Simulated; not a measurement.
# ZnSi3N: what a guessed cell relaxes into, part 2 of 4

The task: take a trial cell of ZnSi3N to zero force and stress.

DFT PBE, scalar-relativistic, plane waves, PAW.

### 4 Rough relaxation on the coarse mesh

Input file input.yaml:

```yaml
crystal:
  lattice:
    - [4.10179967, 0.0, 0.0]
    - [0.0, 4.10179967, 0.0]
    - [0.0, 0.0, 4.19816362]
  atoms:
    - { symbol: Zn, position: [0.0, 0.0, 0.004599] }
    - { symbol: Si, position: [0.0, 0.0, 0.479002] }
    - { symbol: Si, position: [0.5, 0.0, 0.95070797] }
    - { symbol: Si, position: [0.0, 0.5, 0.95070797] }
    - { symbol: "N", position: [0.5, 0.5, 0.55898398] }
basis:
  ecutwfc: 420
kpoints:
  mp_grid: { grid: [4, 4, 4] }
hamiltonian:
  xc: pbe
scf:
  occupations: { method: gaussian, width: 0.1 }
  lower_state_search: "off"
output:
  forces: true
  stress: true
  eigenvalues: true
relax:
  adjacent_minimum: "off"
  f_tol: 0.04
  max_steps: 70
  cell: { stress_tol: 0.4 }
```

Command:

```bash
$ dft run input.yaml --threads 1 --pin off --max-ram 2560MiB --backend cpu --events-out ev --progress --plain --runs-dir out
```

What it wrote:

```text
Warning: RAYON_NUM_THREADS=1 ignored (pool sized by the plan → 1); use --threads N
Engine: dft, x86_64-unknown-linux-gnu
Pseudopotentials: kind: paw
Pseudopotential: Zn, paw, valence charge 12, recommended cutoff 420 eV (normal), Zn.paw
Pseudopotential: Si, paw, valence charge 4, recommended cutoff 420 eV (normal), Si.paw
Pseudopotential: N, paw, valence charge 5, recommended cutoff 420 eV (normal), N.paw
Functional definition: PBE
  parameter kappa = 0.804
  parameter beta = 0.06672455060314922
  exchange = pbe_x(kappa = kappa, mu = beta*pi^2/3)
  correlation = pbe_c(beta = beta)
Crystal: 5 atoms, lattice volume = 70.633 Å³
Basis set: ecut = 420 eV, 1359 PW (Γ), exchange–correlation on 60×60×60 points (8 copies of the dense FFT grid, shifted against one another)
Bands: 20, of which v1, the nominal top of the filled ones, is band 15 counted from 1 (14 counted from 0)
Symmetry: 8 space group operations
Space group: P4mm (ITA 99), of the structure as read, at distance tolerance 4.1e-5 Å
k-points: 18 of 64 (time reversal used)
Non-local potential: Zn, projectors of the file, l = 0: 2, l = 1: 2, l = 2: 3, l = 3: 1
Non-local potential: Si, projectors of the file, l = 0: 2, l = 1: 2, l = 2: 2
Non-local potential: N, projectors of the file, l = 0: 2, l = 1: 2, l = 2: 1
PAW form: soft (Blöchl's): semilocal exchange-correlation on the pseudo side does not see the compensation charge
PAW one-centre angular grid: Zn, 590 points (default); XC on 64 Gauss nodes
PAW one-centre angular grid: Si, 110 points (default); XC on 64 Gauss nodes
PAW one-centre angular grid: N, 110 points (default); XC on 64 Gauss nodes
Initial density: superposition of atomic densities (neutral atoms: chi_scale 0, normalization atom), corrected by the library's trained network
Initial wavefunctions: pseudopotential atomic-orbital guess
Functional: x = pbe(κ = 0.804, μ = 0.2195149727645171), c = pbe(β = 0.06672455060314922)
SCF iter   1: F=—  HF=-5599.588238 eV  |F-HF|=—  |Δ(HF+E_count)|=         —  Δρ=1.03e-2  dr2=6.20e-2  ethr=1.77e-3  ⟨swp⟩=6.3  Hψ=1998  notcnv=0
preconditioner: auto → Resta (q_TF=auto, 2.352 Å⁻¹)  ε∞=6.6  [insulator: Δε(μ)=0.144 eV  Ē_g=10.033 eV  σ=0.100 eV  W_gap=0.68  n_scr=18 (ndim 8)  ℏωp=23.8 eV  f_vac=0.000  D(μ)=1.47/eV (n_scr^D=6)  ε∞_Penn≈6.6]
SCF iter   2: F=—  HF=-5599.575188 eV  |F-HF|=—  |Δ(HF+E_count)|=   1.30e-2  Δρ=2.88e-3  dr2=7.01e-3  ethr=2.14e-4  ⟨swp⟩=2.0  Hψ=798  notcnv=0  defer=7
SCF iter   3: F=—  HF=-5599.572567 eV  |F-HF|=—  |Δ(HF+E_count)|=   2.62e-3  Δρ=2.09e-3  dr2=3.38e-3  ethr=2.42e-5  ⟨swp⟩=2.0  Hψ=464  notcnv=0  defer=7
SCF iter   4: F=—  HF=-5599.571832 eV  |F-HF|=—  |Δ(HF+E_count)|=   7.34e-4  Δρ=4.89e-4  dr2=1.13e-4  ethr=1.16e-5  ⟨swp⟩=2.5  Hψ=616  notcnv=0  defer=7
SCF iter   5: F=—  HF=-5599.571873 eV  |F-HF|=—  |Δ(HF+E_count)|=   4.08e-5  Δρ=1.52e-4  dr2=1.29e-5  ethr=3.91e-7  ⟨swp⟩=2.4  Hψ=616  notcnv=0  defer=7
SCF iter   6: F=—  HF=-5599.571776 eV  |F-HF|=—  |Δ(HF+E_count)|=   9.72e-5  Δρ=3.54e-5  dr2=9.42e-7  ethr=4.47e-8  ⟨swp⟩=2.4  Hψ=605  notcnv=0  defer=7
SCF iter   7: F=-5599.571776 eV  HF=-5599.571776 eV  |F-HF|=7.41e-10  |Δ(HF+E_count)|=   3.31e-7  Δρ=6.79e-6  dr2=3.23e-8  ethr=3.45e-10  ⟨swp⟩=6.0  Hψ=1815  notcnv=0
SCF 1 converged in 7 iterations: F = -5599.571776 eV  dr2 = 3.23e-8
relax step   1: F+E_penalty+E_count = -5599.57177643 eV  Δ(F+E_penalty+E_count) = +0.000e0 eV  max|allowed force component| = 4.002e0 eV/Å  Δτ_max = 0.0000 Å  P = +31.102 GPa  Ω = 70.633 Å³  (7 SCF iters, dr2 threshold 1.00e-7 eV, accepted)
Crystal: 5 atoms, lattice volume = 79.346 Å³
Basis set: ecut = 420 eV, 1543 PW (Γ), exchange–correlation on 60×60×60 points (8 copies of the dense FFT grid, shifted against one another)
Initial density: handed on by an earlier stage of this run
Initial wavefunctions: those handed on with the density
iter 1 solved again at ethr=9.91e-4 eV; its pass at ethr=3.10e-3 eV (dr2=2.87e-1 eV) is discarded
SCF iter   1: F=—  HF=-5602.264644 eV  |F-HF|=—  |Δ(HF+E_count)|=         —  Δρ=2.21e-2  dr2=2.86e-1  ethr=9.91e-4  ⟨swp⟩=1.0  Hψ=2594  notcnv=0
preconditioner: auto → Kerker (q_TF=auto, 2.307 Å⁻¹)  [metal: Δε(μ)=0.092 eV  Ē_g=9.468 eV  σ=0.100 eV  W_gap=0.48  n_scr=18 (ndim 8)  ℏωp=22.4 eV  f_vac=0.000  D(μ)=3.20/eV (n_scr^D=26)]
SCF iter   2: F=—  HF=-5602.203575 eV  |F-HF|=—  |Δ(HF+E_count)|=   6.11e-2  Δρ=9.27e-3  dr2=6.81e-2  ethr=9.85e-4  ⟨swp⟩=2.8  Hψ=636  notcnv=0
preconditioner: auto → Resta (q_TF=auto, 2.307 Å⁻¹)  ε∞=6.7  [insulator: Δε(μ)=0.098 eV  Ē_g=9.371 eV  σ=0.100 eV  W_gap=0.51  n_scr=18 (ndim 8)  ℏωp=22.4 eV  f_vac=0.000  D(μ)=3.25/eV (n_scr^D=26)  ε∞_Penn≈6.7]
SCF iter   3: F=—  HF=-5602.188285 eV  |F-HF|=—  |Δ(HF+E_count)|=   1.53e-2  Δρ=4.32e-3  dr2=8.92e-3  ethr=2.35e-4  ⟨swp⟩=2.0  Hψ=681  notcnv=0  defer=1
SCF iter   4: F=—  HF=-5602.184643 eV  |F-HF|=—  |Δ(HF+E_count)|=   3.64e-3  Δρ=1.23e-3  dr2=8.73e-4  ethr=3.08e-5  ⟨swp⟩=2.3  Hψ=643  notcnv=0  defer=2
SCF iter   5: F=—  HF=-5602.184734 eV  |F-HF|=—  |Δ(HF+E_count)|=   9.11e-5  Δρ=1.97e-4  dr2=2.64e-5  ethr=3.01e-6  ⟨swp⟩=2.6  Hψ=625  notcnv=0  defer=2
SCF iter   6: F=—  HF=-5602.184723 eV  |F-HF|=—  |Δ(HF+E_count)|=   1.06e-5  Δρ=3.74e-5  dr2=8.96e-7  ethr=9.10e-8  ⟨swp⟩=2.4  Hψ=610  notcnv=0  defer=2
SCF iter   7: F=-5602.184724 eV  HF=-5602.184724 eV  |F-HF|=1.85e-8  |Δ(HF+E_count)|=   8.22e-7  Δρ=1.28e-5  dr2=1.24e-7  ethr=1.72e-9  ⟨swp⟩=7.3  Hψ=1834  notcnv=0
the search or the solves at the SCF's close seem to have found levels that the self-consistency loop had missed (the run counts 1). By its estimate they hold under 1e-12 electrons; where the run keeps them, the occupations were computed again with them
SCF 2 converged in 7 iterations: F = -5602.184724 eV  dr2 = 1.24e-7
relax step   2: F+E_penalty+E_count = -5602.18472416 eV  Δ(F+E_penalty+E_count) = -2.613e0 eV  max|allowed force component| = 2.837e0 eV/Å  Δτ_max = 0.1946 Å  P = +12.124 GPa  Ω = 79.346 Å³  energy of the carried Pulay correction = -1.022e-2 eV  (7 SCF iters, dr2 threshold 5.00e-7 eV, accepted)
Crystal: 5 atoms, lattice volume = 83.215 Å³
Basis set: ecut = 420 eV, 1631 PW (Γ), exchange–correlation on 60×60×60 points (8 copies of the dense FFT grid, shifted against one another)
iter 1 solved again at ethr=1.27e-3 eV; its pass at ethr=3.10e-3 eV (dr2=3.68e-1 eV) is discarded
SCF iter   1: F=—  HF=-5604.226453 eV  |F-HF|=—  |Δ(HF+E_count)|=         —  Δρ=2.35e-2  dr2=3.66e-1  ethr=1.27e-3  ⟨swp⟩=1.0  Hψ=2586  notcnv=0
preconditioner: auto → Kerker (q_TF=auto, 2.289 Å⁻¹)  [metal: Δε(μ)=0.018 eV  Ē_g=9.354 eV  σ=0.100 eV  W_gap=0.10  n_scr=18 (ndim 8)  ℏωp=21.9 eV  f_vac=0.001  D(μ)=2.22/eV (n_scr^D=18)]
SCF iter   2: F=—  HF=-5604.159871 eV  |F-HF|=—  |Δ(HF+E_count)|=   6.66e-2  Δρ=1.08e-2  dr2=8.94e-2  ethr=1.26e-3  ⟨swp⟩=1.9  Hψ=410  notcnv=0
SCF iter   3: F=—  HF=-5604.144309 eV  |F-HF|=—  |Δ(HF+E_count)|=   1.56e-2  Δρ=2.40e-3  dr2=2.99e-3  ethr=3.08e-4  ⟨swp⟩=2.9  Hψ=707  notcnv=0
SCF iter   4: F=—  HF=-5604.143511 eV  |F-HF|=—  |Δ(HF+E_count)|=   7.98e-4  Δρ=1.38e-3  dr2=1.50e-3  ethr=1.03e-5  ⟨swp⟩=2.7  Hψ=791  notcnv=0  defer=1
SCF iter   5: F=—  HF=-5604.143236 eV  |F-HF|=—  |Δ(HF+E_count)|=   2.76e-4  Δρ=3.64e-4  dr2=1.68e-4  ethr=5.18e-6  ⟨swp⟩=2.6  Hψ=631  notcnv=0  defer=1
SCF iter   6: F=—  HF=-5604.143223 eV  |F-HF|=—  |Δ(HF+E_count)|=   1.25e-5  Δρ=8.17e-5  dr2=8.36e-6  ethr=5.80e-7  ⟨swp⟩=2.3  Hψ=556  notcnv=0  defer=1
SCF iter   7: F=—  HF=-5604.143227 eV  |F-HF|=—  |Δ(HF+E_count)|=   4.02e-6  Δρ=4.19e-5  dr2=1.90e-6  ethr=2.88e-8  ⟨swp⟩=2.0  Hψ=598  notcnv=0  defer=1
SCF iter   8: F=-5604.143228 eV  HF=-5604.143228 eV  |F-HF|=9.76e-8  |Δ(HF+E_count)|=   4.07e-7  Δρ=1.05e-5  dr2=1.48e-7  ethr=1.72e-9  ⟨swp⟩=8.4  Hψ=1878  notcnv=0
SCF 3 converged in 8 iterations: F = -5604.143228 eV  dr2 = 1.48e-7
relax step   3: F+E_penalty+E_count = -5604.14322790 eV  Δ(F+E_penalty+E_count) = -1.959e0 eV  max|allowed force component| = 2.781e0 eV/Å  Δτ_max = 0.1977 Å  P = +4.164 GPa  Ω = 83.215 Å³  energy of the carried Pulay correction = -1.439e-2 eV  (8 SCF iters, dr2 threshold 5.00e-7 eV, accepted)
[... from here on, the SCF cycles and remarks between the steps are left out ...]
relax step   4: F+E_penalty+E_count = -5605.88303684 eV  Δ(F+E_penalty+E_count) = -1.740e0 eV  max|allowed force component| = 2.226e0 eV/Å  Δτ_max = 0.1955 Å  P = +0.832 GPa  Ω = 84.687 Å³  energy of the carried Pulay correction = -1.592e-2 eV  (8 SCF iters, dr2 threshold 5.00e-7 eV, accepted)
relax step   5: F+E_penalty+E_count = -5607.02752956 eV  Δ(F+E_penalty+E_count) = -1.144e0 eV  max|allowed force component| = 1.396e0 eV/Å  Δτ_max = 0.1952 Å  P = +0.364 GPa  Ω = 84.907 Å³  energy of the carried Pulay correction = -1.615e-2 eV  (8 SCF iters, dr2 threshold 5.00e-7 eV, accepted)
relax step   6: F+E_penalty+E_count = -5607.46403399 eV  Δ(F+E_penalty+E_count) = -4.365e-1 eV  max|allowed force component| = 7.267e-1 eV/Å  Δτ_max = 0.1950 Å  P = +0.157 GPa  Ω = 85.666 Å³  energy of the carried Pulay correction = -1.693e-2 eV  (7 SCF iters, dr2 threshold 5.00e-7 eV, accepted)
relax step   7: F+E_penalty+E_count = -5607.66000689 eV  Δ(F+E_penalty+E_count) = -1.960e-1 eV  max|allowed force component| = 5.008e-1 eV/Å  Δτ_max = 0.0566 Å  P = -1.802 GPa  Ω = 87.260 Å³  energy of the carried Pulay correction = -1.854e-2 eV  (7 SCF iters, dr2 threshold 5.00e-7 eV, accepted)
relax step   8: F+E_penalty+E_count = -5607.79550676 eV  Δ(F+E_penalty+E_count) = -1.355e-1 eV  max|allowed force component| = 3.343e-1 eV/Å  Δτ_max = 0.0535 Å  P = -0.862 GPa  Ω = 86.938 Å³  energy of the carried Pulay correction = -1.821e-2 eV  (7 SCF iters, dr2 threshold 5.00e-7 eV, accepted)
relax step   9: F+E_penalty+E_count = -5607.80586999 eV  Δ(F+E_penalty+E_count) = -1.036e-2 eV  max|allowed force component| = 2.120e-1 eV/Å  Δτ_max = 0.0359 Å  P = -0.005 GPa  Ω = 86.084 Å³  energy of the carried Pulay correction = -1.735e-2 eV  (6 SCF iters, dr2 threshold 5.00e-7 eV, accepted)
relax step  10: F+E_penalty+E_count = -5607.80956438 eV  Δ(F+E_penalty+E_count) = -3.694e-3 eV  max|allowed force component| = 3.556e-2 eV/Å  Δτ_max = 0.0153 Å  P = +0.159 GPa  Ω = 85.988 Å³  energy of the carried Pulay correction = -1.726e-2 eV  (5 SCF iters, dr2 threshold 5.00e-7 eV, accepted)
relax step  11: F+E_penalty+E_count = -5607.98292305 eV  Δ(F+E_penalty+E_count) = -1.734e-1 eV  max|allowed force component| = 5.181e-2 eV/Å  Δτ_max = 0.0000 Å  P = +2.008 GPa  Ω = 85.988 Å³  stress off target by 4.67e0 GPa  SCF on the basis re-selected at this cell (its energy is not comparable with the rows above)  (8 SCF iters)
relax step  12: F+E_penalty+E_count = -5608.03246039 eV  Δ(F+E_penalty+E_count) = -4.954e-2 eV  max|allowed force component| = 1.199e-1 eV/Å  Δτ_max = 0.0279 Å  P = +0.067 GPa  Ω = 88.848 Å³  energy of the carried Pulay correction = -2.920e-3 eV  (6 SCF iters, dr2 threshold 5.00e-7 eV, accepted)
relax step  13: F+E_penalty+E_count = -5608.03394550 eV  Δ(F+E_penalty+E_count) = -1.485e-3 eV  max|allowed force component| = 4.530e-2 eV/Å  Δτ_max = 0.0107 Å  P = -0.033 GPa  Ω = 89.171 Å³  energy of the carried Pulay correction = -3.300e-3 eV  (6 SCF iters, dr2 threshold 5.00e-7 eV, accepted)
relax step  14: F+E_penalty+E_count = -5608.03411718 eV  Δ(F+E_penalty+E_count) = -1.717e-4 eV  max|allowed force component| = 9.586e-3 eV/Å  Δτ_max = 0.0028 Å  P = -0.028 GPa  Ω = 89.171 Å³  energy of the carried Pulay correction = -3.303e-3 eV  (5 SCF iters, dr2 threshold 1.28e-7 eV, accepted)
Basis set: ecut = 420 eV, 1755 PW (Γ), exchange–correlation on 54×54×80 points (8 copies of the dense FFT grid, shifted against one another)
iter 1 solved again at ethr=7.37e-7 eV; its pass at ethr=3.10e-3 eV (dr2=2.14e-4 eV) is discarded
SCF iter   1: F=—  HF=-5608.036875 eV  |F-HF|=—  |Δ(HF+E_count)|=         —  Δρ=3.73e-4  dr2=8.60e-6  ethr=7.37e-7  ⟨swp⟩=2.9  Hψ=3178  notcnv=0
preconditioner: auto → LDOS  [metal: Δε(μ)=0.016 eV  Ē_g=9.405 eV  σ=0.100 eV  W_gap=0.09  n_scr=18 (ndim 8)  ℏωp=21.2 eV  f_vac=0.063  D(μ)=2.44/eV (n_scr^D=18)  β→1.0]
SCF iter   2: F=—  HF=-5608.038561 eV  |F-HF|=—  |Δ(HF+E_count)|=   1.69e-3  Δρ=8.80e-5  dr2=6.47e-6  ethr=2.96e-8  ⟨swp⟩=2.0  Hψ=619  notcnv=0
SCF iter   3: F=—  HF=-5608.038561 eV  |F-HF|=—  |Δ(HF+E_count)|=   6.80e-7  Δρ=5.11e-5  dr2=1.18e-6  ethr=2.23e-8  ⟨swp⟩=2.1  Hψ=589  notcnv=0
SCF iter   4: F=—  HF=-5608.038561 eV  |F-HF|=—  |Δ(HF+E_count)|=   6.36e-7  Δρ=1.36e-5  dr2=7.15e-8  ethr=4.07e-9  ⟨swp⟩=2.2  Hψ=540  notcnv=0
SCF iter   5: F=—  HF=-5608.038562 eV  |F-HF|=—  |Δ(HF+E_count)|=   7.48e-7  Δρ=4.22e-6  dr2=1.39e-8  ethr=2.47e-10  ⟨swp⟩=2.1  Hψ=554  notcnv=0
SCF iter   6: F=-5608.038562 eV  HF=-5608.038562 eV  |F-HF|=8.12e-10  |Δ(HF+E_count)|=   6.98e-8  Δρ=9.94e-7  dr2=1.20e-9  ethr=1.10e-11  ⟨swp⟩=5.4  Hψ=1450  notcnv=0
SCF 15 converged in 6 iterations: F = -5608.038562 eV  dr2 = 1.20e-9
relax step  15: F+E_penalty+E_count = -5608.03856215 eV  Δ(F+E_penalty+E_count) = -4.445e-3 eV  max|allowed force component| = 9.865e-3 eV/Å  Δτ_max = 0.0000 Å  P = -0.013 GPa  Ω = 89.171 Å³  stress off target by 8.11e-2 GPa  SCF on the basis re-selected at this cell (its energy is not comparable with the rows above)  (6 SCF iters)
basis re-selected at this cell: Δ(F+E_penalty+E_count) = -4.445e-3 eV, ΔP = +0.014 GPa vs the last step (what re-selecting the basis moved, of the pressure what is left beyond the Pulay correction that the steps carried, after the strain that the cell walked since its last selection, with what the two solves' SCF thresholds leave and, on support functions, any second-order correction that the steps lacked; it is no measure of the basis error at this ecutwfc). The dense FFT grid was sized anew with the basis: this SCF ran on 27×27×40 points, the steps before it on 27×27×36, so part of this shift can come from that change (see relax.cell in the input reference). This SCF's stress stands 8.11e-2 GPa from its target on what of the cell is left free (relax.cell.stress_tol is 4.00e-1 GPa) and its largest allowed force component is 9.86e-3 eV/Å (relax.f_tol is 4.00e-2 eV/Å): within both
SCF converged after 6 iterations
Free energy (F): -5608.038562 eV
Harris-Foulkes:  -5608.038562 eV  (|F-HF|=8.12e-10)
Internal energy: -5608.026383 eV  (E = F + TS)
E sigma→0 (E₀):  -5608.032473 eV
Entropy (-TS):   -0.012179 eV (-2.436 meV/atom)
Fermi energy:    6.173750 eV
--- Per-component energies (eV) ---
  E_band       = 1.858633
  E_kinetic    = 382.344676
  E_local      = -2532.673991  (includes V_loc(G=0)·N_el)
  E_nonlocal   = 732.516163
  E_hartree    = 1052.189867
  E_xc         = -363.524839
  E_vxc        = -269.254239  (∫ρ·V_xc dr)
  E_paw        = -3487.991540  (= ΣΔE_a)
  E_vpaw       = -415.452558  (= ΣTr[D̂ρ^β])
  E_aug_tail   = -0.000291  (compensation charges beyond the density's cutoff)
  E_ewald      = -1390.886428
  E_smearing   = -0.012179  (= −TS)
  E_closure    = -0.000000  (closes the sum)
  Σ components = -5608.038562   (vs F -5608.038562, Δ=0.00e0)
--- Forces (eV/Å), atoms counted from 1 ---
  atom   1  Zn    -0.00000000     0.00000000     0.00524852
  atom   2  Si    -0.00000000     0.00000000    -0.00986642
  atom   3  Si     0.00000000     0.00000000     0.00172095
  atom   4  Si    -0.00000000    -0.00000000     0.00172095
  atom   5  N     -0.00000000    -0.00000000     0.00116806
  max |Σ_I F_I| component: 7.95e-6 eV/Å
--- Stress (GPa, compression-positive) ---
       -0.060258      -0.000000       0.000000
       -0.000000      -0.060258      -0.000000
        0.000000      -0.000000       0.081070
  P = ⅓ Tr σ = -0.0131 GPa (-0.131 kbar)
--- Band table (eV; the first three rows and the last of 18) ---
  k-point 0: bands = ["-9.8020", "-3.4043", "-0.9661", "-0.9661", "-0.8860", "-0.7487", "-0.6791", "-0.0625", "-0.0625", "0.4544", "2.1114", "2.7688", "5.5580", "5.5580", "5.6213", "8.4004", "9.8138", "10.0887", "10.0887", "11.8052"]
  k-point 1: bands = ["-9.7936", "-3.3116", "-0.9972", "-0.9972", "-0.8975", "-0.8817", "-0.6789", "-0.2047", "-0.0131", "-0.0131", "2.7773", "3.1008", "5.6036", "5.6036", "6.0365", "8.2327", "9.2215", "9.2215", "9.8328", "11.0403"]
  k-point 2: bands = ["-9.7852", "-3.1959", "-1.2002", "-1.0258", "-1.0258", "-0.8774", "-0.6788", "-0.4417", "0.0339", "0.0339", "2.7859", "3.7014", "5.6554", "5.6554", "7.4972", "8.0799", "8.3279", "8.7101", "8.7101", "10.2376"]
  k-point 17: bands = ["-8.7665", "-3.1796", "-3.1796", "-2.5554", "-1.0625", "-0.7341", "-0.6834", "-0.6413", "-0.6413", "1.5631", "3.3466", "3.3466", "3.4747", "6.6548", "6.6548", "8.3180", "10.3147", "10.5726", "11.9891", "11.9891"]
--- Relaxed structure (13 steps of the walk, 13 accepted, 2 SCFs on fresh bases) ---
  F+E_penalty+E_count = -5608.03856215 eV   max|allowed force component| = 9.865e-3 eV/Å   (the final SCF, on the basis selected at the relaxed cell)
  cell:  # Å, volume = 89.1706 Å³
    - [4.00947377268818, -2.1021879021583387e-33, 3.631051831000767e-33]
    - [-2.1021879021583387e-33, 4.00947377268818, 0.0]
    - [3.716356459515198e-33, 0.0, 5.546856979216199]
  atoms:
    - { symbol: Zn, position: [-3.5361697451368585e-35, 8.236092143148846e-84, 0.09338845322160859] }
    - { symbol: Si, position: [-7.396610657773827e-34, 3.2944368572595385e-83, 0.5278471122012206] }
    - { symbol: Si, position: [0.49999999999999994, 4.276423536147513e-50, 0.7657601378315362] }
    - { symbol: Si, position: [1.0915172918702538e-33, 0.49999999999999994, 0.7657601378315362] }
    - { symbol: N, position: [0.49999999999999994, 0.49999999999999994, 0.7912450789140991] }
```

Run time: 55 s. Hardware: 1 thread of Intel Xeon at 2.70GHz, shared host; peak memory 0.36 GiB.

Relaxation path:

```
step  E - E(step 1) (eV/cell)  largest force component (eV/Å)  pressure (GPa)  volume (Å³)
   1                   0.0000                          4.0018           31.10        70.63
   2                  -2.6129                          2.8373           12.12        79.35
   3                  -4.5715                          2.7809            4.16        83.22
   4                  -6.3113                          2.2264            0.83        84.69
   5                  -7.4558                          1.3957            0.36        84.91
   6                  -7.8923                          0.7267            0.16        85.67
   7                  -8.0882                          0.5008           -1.80        87.26
   8                  -8.2237                          0.3343           -0.86        86.94
   9                  -8.2341                          0.2120            0.00        86.08
  10                  -8.2378                          0.0356            0.16        85.99
  11                  -8.4111                          0.0518            2.01        85.99
  12                  -8.4607                          0.1199            0.07        88.85
  13                  -8.4622                          0.0453           -0.03        89.17
  14                  -8.4623                          0.0096           -0.03        89.17
  15                  -8.4668                          0.0099           -0.01        89.17
```

Step 1 is the start. Steps 11, 15 each repeat the geometry before them on a plane-wave basis chosen anew, so the energy can jump there without any move.

|  | before | after | change |
| --- | --- | --- | --- |
| a (Å) | 4.102 | 4.009 | -2.3 % |
| b (Å) | 4.102 | 4.009 | -2.3 % |
| c (Å) | 4.198 | 5.547 | +32.1 % |
| volume (Å³/atom) | 14.13 | 17.83 | +26.2 % |
| shortest distance (Å) | 1.992 | 2.010 | +0.9 % |
| space group (0.01 Å) | P4mm | P4mm | same |

The run keeps the 8 symmetry operations of the start, so it could not have lowered the symmetry.

### 5 Spin check on a coarse mesh

Input file input.yaml:

```yaml
crystal:
  lattice:
    - [4.0094737727, 0.0, 0.0]
    - [0.0, 4.0094737727, 0.0]
    - [0.0, 0.0, 5.5468569792]
  atoms:
    - { symbol: Zn, position: [0.0, 0.0, 0.0933884532] }
    - { symbol: Si, position: [0.0, 0.0, 0.5278471122] }
    - { symbol: Si, position: [0.5, 0.0, 0.7657601378] }
    - { symbol: Si, position: [0.0, 0.5, 0.7657601378] }
    - { symbol: "N", position: [0.5, 0.5, 0.7912450789], spin: 1.0 }
basis:
  ecutwfc: 420
kpoints:
  mp_grid: { grid: [4, 4, 4] }
hamiltonian:
  xc: pbe
scf:
  occupations: { method: gaussian, width: 0.1 }
  lower_state_search: "off"
output:
  forces: true
  stress: true
  eigenvalues: true
  populations: true
magnetization:
  spin_polarized: true
```

Command:

```bash
$ dft run input.yaml --threads 1 --pin off --max-ram 2560MiB --backend cpu --events-out ev --progress --plain --runs-dir out
```

What it wrote, shortened:

```text
[...]
SCF converged after 19 iterations
Magnetization: -0.0000 μB (14.5000 up, 14.5000 down)
Absolute magnetization: 0.0000 μB (∫|ρ↑−ρ↓|, with the PAW one-centre terms)
Spin contamination: 0.0000 ħ² per cell (⟨S²⟩ above its minimum at these occupations)
[...]
--- Löwdin populations: 5 sites ---
  site symbol       q [e]    m [muB]
     0     Zn     10.9894     0.0000
     1     Si      4.3146    -0.0000
     2     Si      3.7221    -0.0000
     3     Si      3.7221    -0.0000
     4      N      5.7838    -0.0000
  spilling = 0.016139 (of n_electrons = 29.000000)
```

It took 14 s on 1 thread of Intel Xeon at 2.70GHz, shared host; peak memory 0.37 GiB.

Site by site:

```csv
atom,Löwdin electrons
Zn1,10.99
Si2,4.31
Si3,3.72
Si4,3.72
N5,5.78
```

The Löwdin counts miss 0.47 of the 29 electrons, which the atomic orbitals do not span, so they are no charges.

The same cell is solved with trial moments on N. The largest site moment that stays is 0.00 μB and the cell's total 0.00 μB. The workflow keeps spin only above 0.25 μB on a site, so the next run goes without spin.

(Continued in part 3 of 4.)
